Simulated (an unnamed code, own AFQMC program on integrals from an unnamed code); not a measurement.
# TiS (singlet): AFQMC on the coupled-cluster ladder at distance Ti1–S2 = 3.149 Å, def2-SVP

Aim: compute TiS (singlet) with auxiliary-field quantum Monte Carlo on the same integrals as coupled cluster, and set the energies side by side.

The runs use the unnamed code, Gaussian basis, and an in-house AFQMC program on its integrals; all values are calculated; def2-SVP, frozen cores.

Plan: PBE (unrestricted); r2SCAN (unrestricted); PBE0 (unrestricted); B3LYP (unrestricted); B2PLYP (unrestricted); CCSD(T) on RHF; CCSDT(Q) on RHF; Phaseless AFQMC, CISD trial on RHF; Phaseless AFQMC, single-determinant trial on RHF; UHF; CCSDT(Q) on UHF; Phaseless AFQMC, single-determinant trial on UHF.

31 further runs of the same task are left out: 1 for a known fault of the program, 22 that didn't finish, 8 set aside as unsound or not needed.

## 1. What is computed

The geometry derives from a PBE0/def2-TZVP stationary point (not a proven minimum). One bond is set to the value named and the two fragments are kept rigid.

2 atoms, charge 0, spin multiplicity 1.

Atoms are counted from 1 here; the program's logs count them from 0.

Bond lengths: Ti1–S2 3.149 Å.

## 2. PBE (unrestricted)

File in.yaml:

```yaml
crystal:
  periodic: [false, false, false]
  atoms:
    - {symbol: Ti, position_ang: [0.000000, 0.000000, 0.000000]}
    - {symbol: S, position_ang: [0.000000, 0.000000, 3.149000]}
basis:
  gaussian: {orbitals: def2-SVP}
magnetization: {spin_polarized: true, initial_magnetization: 0}
hamiltonian: {xc: {name: PBE}}
output: {orbitals: {seedname: orbitals}}
```

Launch:

```sh
dft run in.yaml --threads 1 --pin off --events-out ev --progress --plain --max-ram 1382MiB
```

Log:

```text
Functional definition: PBE
  name "PBE"
  cite "Perdew, Burke & Ernzerhof, Phys. Rev. Lett. 77, 3865 (1996) doi:10.1103/PhysRevLett.77.3865"
  parent pbe
  parameter kappa = 0.804
  parameter beta = 0.06672455060314922
  exchange = pbe_x(kappa = kappa, mu = beta*pi^2/3)
  correlation = pbe_c(beta = beta)
585 factors; their error is unknown
mean field evaluation 1: about -33919.5795 eV, gradient 2.7e1 eV
mean field evaluation 2: about -33535.8084 eV, gradient 1.6e2 eV
mean field evaluation 4: about -33768.7451 eV, gradient 9.8e1 eV
mean field evaluation 8: about -33927.0400 eV, gradient 8.3e0 eV
mean field evaluation 16: about -33927.6149 eV, gradient 2.1e-3 eV
mean field evaluation 32: about -33928.7802 eV, gradient 6.2e-5 eV
mean field evaluation 64: about -33928.7623 eV, gradient 5.9e-3 eV
mean field evaluation 96: about -33928.7146 eV, gradient 1.4e0 eV
mean field evaluation 128: about -33928.7708 eV, gradient 5.3e-1 eV
mean field evaluation 160: about -33928.3940 eV, gradient 4.5e-3 eV
mean field evaluation 192: about -33928.4120 eV, gradient 1.8e-2 eV
mean field evaluation 224: about -33927.7311 eV, gradient 8.2e0 eV
mean field evaluation 256: about -33928.7062 eV, gradient 7.2e-1 eV
mean field evaluation 288: about -33928.1287 eV, gradient 1.7e0 eV
mean field evaluation 320: about -33928.7961 eV, gradient 6.5e-3 eV
mean field -33928.78018359 eV, -1246.8596739936 hartree, gradient 7.6e-6 eV, S^2 1.971911; 16 other end points of the search recorded, 0 dependent functions left out
reference -33928.78023709 eV, -1246.8596759597 hartree; 19, 19 occupied and 30, 30 virtual orbitals, 585 factors
Total energy: -33928.78023709 eV, -1246.8596759597 hartree
```

Run time: 55 s. Hardware: 1 thread of Intel Xeon Platinum 8175M at 2.50GHz (Skylake/Cascade Lake), shared host.

From the report: ⟨S²⟩ of the determinant 1.972 (pure singlet: 0.00). The determinant is far from a pure spin state, so its energy mixes those of several spin states (harmless only where they are near-degenerate, as at dissociation).

## 3. r2SCAN (unrestricted)

Edit in.yaml of step 2 so:

```diff
@@ -8,3 +8,2 @@
 magnetization: {spin_polarized: true, initial_magnetization: 0}
-hamiltonian: {xc: {name: PBE}}
-output: {orbitals: {seedname: orbitals}}
+hamiltonian: {xc: {name: r2SCAN}}
```

Launched as before.

Log (excerpt; [...] marks lines left out):

```text
Functional definition: r2SCAN
  name "r2SCAN"
  cite "Furness, Kaplan, Ning, Perdew & Sun, J. Phys. Chem. Lett. 11, 8208 (2020) doi:10.1021/acs.jpclett.0c02405"
  cite "Furness, Kaplan, Ning, Perdew & Sun, J. Phys. Chem. Lett. 11, 9248 (2020) doi:10.1021/acs.jpclett.0c03077"
  parent r2scan
[...]
585 factors; their error is unknown
[...]
mean field -33938.12067056 eV, -1247.2029305588 hartree, gradient 3.6e-6 eV, S^2 2.070037; 16 other end points of the search recorded, 0 dependent functions left out
reference -33938.12070095 eV, -1247.2029316756 hartree; 19, 19 occupied and 30, 30 virtual orbitals, 585 factors
Total energy: -33938.12070095 eV, -1247.2029316756 hartree
```

Run time: 2.3 min. Hardware: 1 thread of Intel Xeon Platinum 8175M at 2.50GHz (Skylake/Cascade Lake), shared host.

From the report: ⟨S²⟩ of the determinant 2.070 (pure singlet: 0.00). The determinant is far from a pure spin state, so its energy mixes those of several spin states (harmless only where they are near-degenerate, as at dissociation).

## 4. PBE0 (unrestricted)

Edit in.yaml of step 3 so:

```diff
@@ -8,2 +8,3 @@
 magnetization: {spin_polarized: true, initial_magnetization: 0}
-hamiltonian: {xc: {name: r2SCAN}}
+hamiltonian: {xc: {name: PBE0}}
+output: {orbitals: {seedname: orbitals}}
```

Launched as before.

Log (excerpt; [...] marks lines left out):

```text
Functional definition: PBE0
  name "PBE0"
  cite "Adamo & Barone, J. Chem. Phys. 110, 6158 (1999) doi:10.1063/1.478522"
  cite "Perdew, Burke & Ernzerhof, Phys. Rev. Lett. 77, 3865 (1996) doi:10.1103/PhysRevLett.77.3865"
  parent pbe
[...]
508 factors; integrals over basis functions are off by at most 2.9e-4 eV
[...]
mean field -33930.50071723 eV, -1246.9229024387 hartree, gradient 4.3e-6 eV, S^2 2.020074; 19 other end points of the search recorded, 0 dependent functions left out
reference -33930.50075793 eV, -1246.9229039345 hartree; 19, 19 occupied and 30, 30 virtual orbitals, 508 factors
Total energy: -33930.50075793 eV, -1246.9229039345 hartree
```

Wall time 1.7 min (1 thread of Intel Xeon Platinum 8175M at 2.50GHz (Skylake/Cascade Lake), shared host).

From the report: ⟨S²⟩ of the determinant 2.020 (pure singlet: 0.00). The determinant is far from a pure spin state, so its energy mixes those of several spin states (harmless only where they are near-degenerate, as at dissociation).

## 5. B3LYP (unrestricted)

Edit in.yaml of step 4 so:

```diff
@@ -8,3 +8,2 @@
 magnetization: {spin_polarized: true, initial_magnetization: 0}
-hamiltonian: {xc: {name: PBE0}}
-output: {orbitals: {seedname: orbitals}}
+hamiltonian: {xc: {name: B3LYP}}
```

Launched as before.

Log (excerpt; [...] marks lines left out):

```text
Functional definition: B3LYP
  name "B3LYP"
  cite "Stephens, Devlin, Chabalowski & Frisch, J. Phys. Chem. 98, 11623 (1994) doi:10.1021/j100096a001"
  cite "Becke, Phys. Rev. A 38, 3098 (1988) doi:10.1103/PhysRevA.38.3098"
  cite "Lee, Yang & Parr, Phys. Rev. B 37, 785 (1988) doi:10.1103/PhysRevB.37.785"
  cite "Vosko, Wilk & Nusair, Can. J. Phys. 58, 1200 (1980) doi:10.1139/p80-159"
[...]
508 factors; integrals over basis functions are off by at most 2.9e-4 eV
[...]
mean field -33940.78681000 eV, -1247.3009093759 hartree, gradient 4.6e-6 eV, S^2 2.008358; 17 other end points of the search recorded, 0 dependent functions left out
reference -33940.78702438 eV, -1247.3009172541 hartree; 19, 19 occupied and 30, 30 virtual orbitals, 508 factors
Total energy: -33940.78702438 eV, -1247.3009172541 hartree
```

Run time: 74 s. Hardware: 1 thread of Intel Xeon Platinum 8175M at 2.50GHz (Skylake/Cascade Lake), shared host.

From the report: ⟨S²⟩ of the determinant 2.008 (pure singlet: 0.00). The determinant is far from a pure spin state, so its energy mixes those of several spin states (harmless only where they are near-degenerate, as at dissociation).

## 6. B2PLYP (unrestricted)

Edit in.yaml of step 5 so:

```diff
@@ -8,2 +8,3 @@
 magnetization: {spin_polarized: true, initial_magnetization: 0}
-hamiltonian: {xc: {name: B3LYP}}
+hamiltonian: {xc: {name: B2PLYP}}
+correlation: {electrons: outside_noble_gas}
```

Same command.

Log (excerpt; [...] marks lines left out):

```text
Functional definition: B2PLYP
  name "B2PLYP"
  cite "Grimme, J. Chem. Phys. 124, 034108 (2006) doi:10.1063/1.2148954"
  cite "Becke, Phys. Rev. A 38, 3098 (1988) doi:10.1103/PhysRevA.38.3098"
  cite "Lee, Yang & Parr, Phys. Rev. B 37, 785 (1988) doi:10.1103/PhysRevB.37.785"
[...]
508 factors; integrals over basis functions are off by at most 2.9e-4 eV
[...]
mean field -33928.10420120 eV, -1246.8348320989 hartree, gradient 1.4e-9 eV, S^2 2.025709; 26 other end points of the search recorded, 0 dependent functions left out
14 core orbitals not correlated: weight in the atoms' cores, before any rotation towards them, 1.000 or more for the frozen orbitals, at most 0.000 for the correlated occupied ones
reference -33928.10433463 eV, -1246.8348370025 hartree; 5, 5 occupied and 30, 30 virtual orbitals, 508 factors
second order -4.19875231 eV of doubles, -0.00000000 eV of singles
Total energy: -33929.23799775 eV, -1246.8764983539 hartree
```

Run time: 4 min. Hardware: 1 thread of Intel Xeon Platinum 8175M at 2.50GHz (Skylake/Cascade Lake), shared host.

From the report: ⟨S²⟩ of the determinant 2.026 (pure singlet: 0.00). The determinant is far from a pure spin state, so its energy mixes those of several spin states (harmless only where they are near-degenerate, as at dissociation).

## 7. CCSD(T) on RHF

File in.yaml:

```yaml
crystal:
  periodic: [false, false, false]
  atoms:
    - {symbol: Ti, position_ang: [0.000000, 0.000000, 0.000000]}
    - {symbol: S, position_ang: [0.000000, 0.000000, 3.149000]}
basis:
  gaussian: {orbitals: def2-SVP}
magnetization: {spin_polarized: false}
correlation: {method: ccsd_t, electrons: outside_noble_gas, hamiltonian_folder: ham}
```

Same command.

Log (excerpt; [...] marks lines left out):

```text
Functional definition: HF
  name "HF"
  cite "Fock, Z. Phys. 61, 126 (1930) doi:10.1007/BF01340294"
  parent pbe
[...]
508 factors; integrals over basis functions are off by at most 2.9e-4 eV
[...]
mean field -33892.53345591 eV, -1245.5276313203 hartree, gradient 8.3e-7 eV, S^2 0.000000; 27 other end points of the search recorded, 0 dependent functions left out; unrestricted orbitals would lower it
[...]
determinant -33892.53345591 eV, -1245.5276313203 hartree, with singles and doubles -33898.03993035 eV, -1245.7299905236 hartree
determinant -33892.41263183 eV, -1245.5231911174 hartree, with singles and doubles -33897.90381884 eV, -1245.7249885180 hartree
determinant -33892.40985033 eV, -1245.5230888991 hartree, with singles and doubles -33897.89958049 eV, -1245.7248327613 hartree
determinant -33892.39018292 eV, -1245.5223661352 hartree, with singles and doubles -33897.86480429 eV, -1245.7235547596 hartree
[...]
determinant -33892.28883802 eV, -1245.5186417788 hartree, with singles and doubles -33898.18524388 eV, -1245.7353306974 hartree
determinant -33889.69583438 eV, -1245.4233506526 hartree, with singles and doubles -33899.76015406 eV, -1245.7932075791 hartree
unrestricted determinant -33896.61876406 eV, -1245.6777636259 hartree, S^2 2.0659
14 core orbitals not correlated: weight in the atoms' cores, before any rotation towards them, 1.000 or more for the frozen orbitals, at most 0.000 for the correlated occupied ones
reference -33889.69583438 eV, -1245.4233506526 hartree; 5, 5 occupied and 30, 30 virtual orbitals, 508 factors
second order -8.40738035 eV of doubles, -0.00000000 eV of singles
cycle   1  -6.73710973 eV  change    -1.6e0 eV  update   1.5e-1
[...]
cycle  41  -10.06428460 eV  change    3.7e-6 eV  update   4.9e-7
perturbative correction -2.29432348 eV, -0.0843148328 hartree
WARN: the results are in doubt because among natural orbitals full CI differs from the method by +1.119 eV
Total energy: -33902.05444246 eV, -1245.8775211227 hartree
In doubt: among natural orbitals full CI differs from the method by +1.119 eV
```

Wall time 2.2 min (1 thread of Intel Xeon Platinum 8175M at 2.50GHz (Skylake/Cascade Lake), shared host).

From the report: correlation -12.3586 eV; T1 0.121; largest double amplitude 0.80. The program marks this result as in doubt; its last lines say why.

This run also writes the integrals to the folder ham.

## 8. CCSDT(Q) on RHF

Edit in.yaml of step 7 so:

```diff
@@ -8,2 +8,2 @@
 magnetization: {spin_polarized: false}
-correlation: {method: ccsd_t, electrons: outside_noble_gas, hamiltonian_folder: ham}
+correlation: {method: ccsdt_q, electrons: outside_noble_gas}
```

The command is unchanged.

Log (excerpt; [...] marks lines left out):

```text
Functional definition: HF
  name "HF"
  cite "Fock, Z. Phys. 61, 126 (1930) doi:10.1007/BF01340294"
  parent pbe
[...]
851 factors; integrals over basis functions are off by at most 9.5e-8 eV
[...]
mean field -33892.53352885 eV, -1245.5276340008 hartree, gradient 4.5e-7 eV, S^2 0.000000; 27 other end points of the search recorded, 0 dependent functions left out; unrestricted orbitals would lower it
[...]
determinant -33892.53352885 eV, -1245.5276340008 hartree, with singles and doubles -33898.04007255 eV, -1245.7299957494 hartree
determinant -33892.41273632 eV, -1245.5231949574 hartree, with singles and doubles -33897.90401801 eV, -1245.7249958374 hartree
determinant -33892.40995777 eV, -1245.5230928473 hartree, with singles and doubles -33897.89978050 eV, -1245.7248401115 hartree
determinant -33892.39027206 eV, -1245.5223694109 hartree, with singles and doubles -33897.86496859 eV, -1245.7235607975 hartree
[...]
determinant -33892.28895709 eV, -1245.5186461545 hartree, with singles and doubles -33898.18546073 eV, -1245.7353386666 hartree
determinant -33889.69592982 eV, -1245.4233541599 hartree, with singles and doubles -33899.76030037 eV, -1245.7932129557 hartree
[...]
unrestricted determinant -33896.61888869 eV, -1245.6777682059 hartree, S^2 2.0659
14 core orbitals not correlated: weight in the atoms' cores, before any rotation towards them, 1.000 or more for the frozen orbitals, at most 0.000 for the correlated occupied ones
reference -33889.69592982 eV, -1245.4233541599 hartree; 5, 5 occupied and 30, 30 virtual orbitals, 851 factors
second order -8.40753501 eV of doubles, -0.00000000 eV of singles
cycle   1  -6.73717090 eV  change    -1.6e0 eV  update   1.6e-1
[...]
cycle  56  -11.29195353 eV  change    5.9e-8 eV  update   4.4e-7
perturbative correction 1.13875899 eV, 0.0418486212 hartree
WARN: the results are in doubt because among natural orbitals full CI differs from the method by -0.540 eV
Total energy: -33899.84912435 eV, -1245.7964771770 hartree
In doubt: among natural orbitals full CI differs from the method by -0.540 eV
```

Run time: 3 min. Hardware: 1 thread of Intel Xeon Platinum 8175M at 2.50GHz (Skylake/Cascade Lake), shared host.

From the report: correlation -10.1532 eV; T1 0.133; largest double amplitude 1.03. Mind the lines of doubt at the end of the log.

## 9. Phaseless AFQMC, CISD trial on RHF

It reads the integrals that the CCSD(T) run on this determinant wrote.

Launch:

```sh
afqmc ham --method phaseless --trial cisd --walkers 60 --populations 1 --least-time 40 --time-step 0.005 --steps-per-block 50 --equilibration-blocks 40 --max-blocks 300 --target-error 0.00076 --factor-cut 1e-05 --seed 5397 --release-times 0.24,0.6,1.2,2,3,4.2 --release-step 0.04 --release-every 4 --taylor-order 6
```

Log:

```text
orbitals 35  electrons 5 5  factors 271 of 508
reference energy -1245.42335065 Eh
CCSD correlation -0.36985447 Eh in 32 cycles, weight of the determinant in the CISD state 0.3199
energy of the start -1245.793205 Eh
 block  time / (1/Eh)  mean weight  energy / Eh
     1     0.250  0.9997  -1245.778578
     2     0.500  1.0014  -1245.774174
     3     0.750  1.0018  -1245.775121
     4     1.000  0.9998  -1245.775445
     5     1.250  1.0003  -1245.774793
     6     1.500  0.9999  -1245.784393
     7     1.750  1.0006  -1245.789870
     8     2.000  0.9997  -1245.781301
     9     2.250  1.0009  -1245.790751
    10     2.500  1.0001  -1245.802863
    17     4.250  0.9999  -1245.783725
    25     6.250  1.0013  -1245.777722
    33     8.250  1.0037  -1245.792573
    41    10.250  0.9995  -1245.770154
    49    12.250  1.0031  -1245.768245
    57    14.250  0.9982  -1245.763368
    65    16.250  1.0032  -1245.760217
    73    18.250  0.9992  -1245.741975
    81    20.250  1.0020  -1245.774740
    89    22.250  0.9978  -1245.821263
    97    24.250  0.9996  -1245.797179
   105    26.250  1.0018  -1245.791801
   113    28.250  1.0028  -1245.800570
   121    30.250  0.9997  -1245.775540
   129    32.250  0.9752  -1245.810398
   137    34.250  1.0005  -1245.793044
   145    36.250  1.0029  -1245.782407
   153    38.250  1.0036  -1245.800874
   161    40.250  1.0035  -1245.792042
   169    42.250  1.0009  -1245.766335
   177    44.250  1.0037  -1245.773355
   185    46.250  1.0010  -1245.739782
   193    48.250  0.9942  -1245.778132
   201    50.250  0.9988  -1245.729927
   209    52.250  1.0025  -1245.785601
   217    54.250  1.0033  -1245.764283
   225    56.250  1.0003  -1245.824661
   233    58.250  0.9989  -1245.739428
   241    60.250  0.9981  -1245.808389
   249    62.250  1.0041  -1245.799207
   257    64.250  0.9970  -1245.784869
   265    66.250  1.0015  -1245.806505
   273    68.250  0.9985  -1245.780808
   281    70.250  1.0013  -1245.797220
   289    72.250  0.9949  -1245.785748
   297    74.250  1.0000  -1245.760912
   305    76.250  1.0013  -1245.793294
   313    78.250  0.9977  -1245.785077
   321    80.250  0.9993  -1245.784525
   329    82.250  1.0017  -1245.763358
   337    84.250  0.9941  -1245.838770
blocks merged  error / Eh  count
     1  0.001655  300
     2  0.002001  150
     4  0.002432  75
     8  0.003095  37
    16  0.003103  18
    32  0.003530  9
released: time / (1/Eh)  energy / Eh  error  mean overlap
  0.24  -1245.787620  0.003609  1.0004
  0.60  -1245.796703  0.004234  0.9839
  1.20  -1245.797778  0.006425  0.9937
  2.00  -1245.823544  0.011829  0.9709
  3.00  -1245.792858  0.023154  1.0135
  4.20  -1245.797149  0.040332  0.9818
energy -1245.781478 +/- 0.003103 Eh
```

Energy -33899.4410 ± 0.0844 eV. The run doesn't count as converged. Caveats: constraint bias not in the error; error above the target; large difference.

## 10. Phaseless AFQMC, single-determinant trial on RHF

It reads the integrals that the CCSD(T) run on this determinant wrote.

Launch:

```sh
afqmc ham --method phaseless --trial hf --walkers 120 --populations 1 --least-time 40 --time-step 0.005 --steps-per-block 20 --equilibration-blocks 160 --max-blocks 600 --target-error 0.00228 --factor-cut 1e-05 --seed 8024 --taylor-order 6
```

Log:

```text
orbitals 35  electrons 5 5  factors 271 of 508
reference energy -1245.42335065 Eh
CCSD correlation -0.36985447 Eh in 32 cycles, weight of the determinant in the CISD state 0.3199
energy of the start -1245.423351 Eh
 block  time / (1/Eh)  mean weight  energy / Eh
     1     0.100  1.0017  -1245.463492
     2     0.200  1.0010  -1245.496432
     3     0.300  1.0007  -1245.523446
     4     0.400  1.0020  -1245.542595
     5     0.500  0.9989  -1245.578266
     6     0.600  1.0018  -1245.596322
     7     0.700  1.0017  -1245.625213
     8     0.800  1.0011  -1245.620185
     9     0.900  1.0006  -1245.620529
    10     1.000  1.0016  -1245.664431
    20     2.000  1.0016  -1245.695345
    39     3.900  0.9988  -1245.764131
    58     5.800  1.0011  -1245.785393
    77     7.700  1.0010  -1245.694758
    96     9.600  1.0023  -1245.736401
   115    11.500  0.9988  -1245.690989
   134    13.400  1.0003  -1245.782206
   153    15.300  0.9993  -1245.716947
   172    17.200  1.0018  -1245.736565
   191    19.100  1.0017  -1245.678688
   210    21.000  1.0014  -1245.698693
   229    22.900  0.9999  -1245.741677
   248    24.800  1.0000  -1245.705804
   267    26.700  1.0019  -1245.741998
   286    28.600  0.9997  -1245.801070
   305    30.500  0.9970  -1245.676672
   324    32.400  1.0007  -1245.678432
   343    34.300  1.0000  -1245.677298
   362    36.200  0.9996  -1245.684860
   381    38.100  1.0031  -1245.751244
   400    40.000  0.9954  -1245.811921
   419    41.900  0.9978  -1245.711193
   438    43.800  0.9999  -1245.754351
   457    45.700  0.9983  -1245.641016
   476    47.600  1.0002  -1245.736893
   495    49.500  1.0006  -1245.700344
   514    51.400  1.0005  -1245.735452
   533    53.300  1.0006  -1245.755403
   552    55.200  1.0009  -1245.754893
   571    57.100  1.0002  -1245.668553
   590    59.000  0.9999  -1245.702363
   609    60.900  0.9981  -1245.734794
   628    62.800  0.9997  -1245.705523
   647    64.700  1.0025  -1245.668772
   666    66.600  1.0021  -1245.837031
   685    68.500  1.0004  -1245.646946
   704    70.400  1.0000  -1245.697033
   723    72.300  0.9984  -1245.722156
   742    74.200  1.0040  -1245.705837
blocks merged  error / Eh  count
     1  0.001937  600
     2  0.002423  300
     4  0.003028  150
     8  0.003646  75
    16  0.004364  37
    32  0.004932  18
    64  0.006195  9
energy -1245.722060 +/- 0.004932 Eh
```

Energy -33897.8241 ± 0.1342 eV. Caveats: constraint bias not in the error; error above the target; large difference. The error still grows with block length (0.1188 to 0.1686 eV), so the bar may be too small.

## 11. UHF

File in.yaml:

```yaml
crystal:
  periodic: [false, false, false]
  atoms:
    - {symbol: Ti, position_ang: [0.000000, 0.000000, 0.000000]}
    - {symbol: S, position_ang: [0.000000, 0.000000, 3.149000]}
basis:
  gaussian: {orbitals: def2-SVP}
magnetization: {spin_polarized: true, initial_magnetization: 0}
hamiltonian: {xc: hf}
output: {orbitals: {seedname: orbitals}}
```

Launch:

```sh
dft run in.yaml --threads 1 --pin off --events-out ev --progress --plain --max-ram 1382MiB
```

Log (excerpt; [...] marks lines left out):

```text
Functional definition: HF
  name "HF"
  cite "Fock, Z. Phys. 61, 126 (1930) doi:10.1007/BF01340294"
  parent pbe
[...]
508 factors; integrals over basis functions are off by at most 2.9e-4 eV
[...]
mean field -33896.61876408 eV, -1245.6777636264 hartree, gradient 3.8e-6 eV, S^2 2.065894; 32 other end points of the search recorded, 0 dependent functions left out
reference -33896.61876408 eV, -1245.6777636264 hartree; 19, 19 occupied and 30, 30 virtual orbitals, 508 factors
Total energy: -33896.61876408 eV, -1245.6777636264 hartree
```

It took 53 s on 1 thread of Intel Xeon Platinum 8175M at 2.50GHz (Skylake/Cascade Lake), shared host.

From the report: ⟨S²⟩ of the determinant 2.066 (pure singlet: 0.00). The determinant is far from a pure spin state, so its energy mixes those of several spin states (harmless only where they are near-degenerate, as at dissociation).

(Part 1 of 2 ends here.)
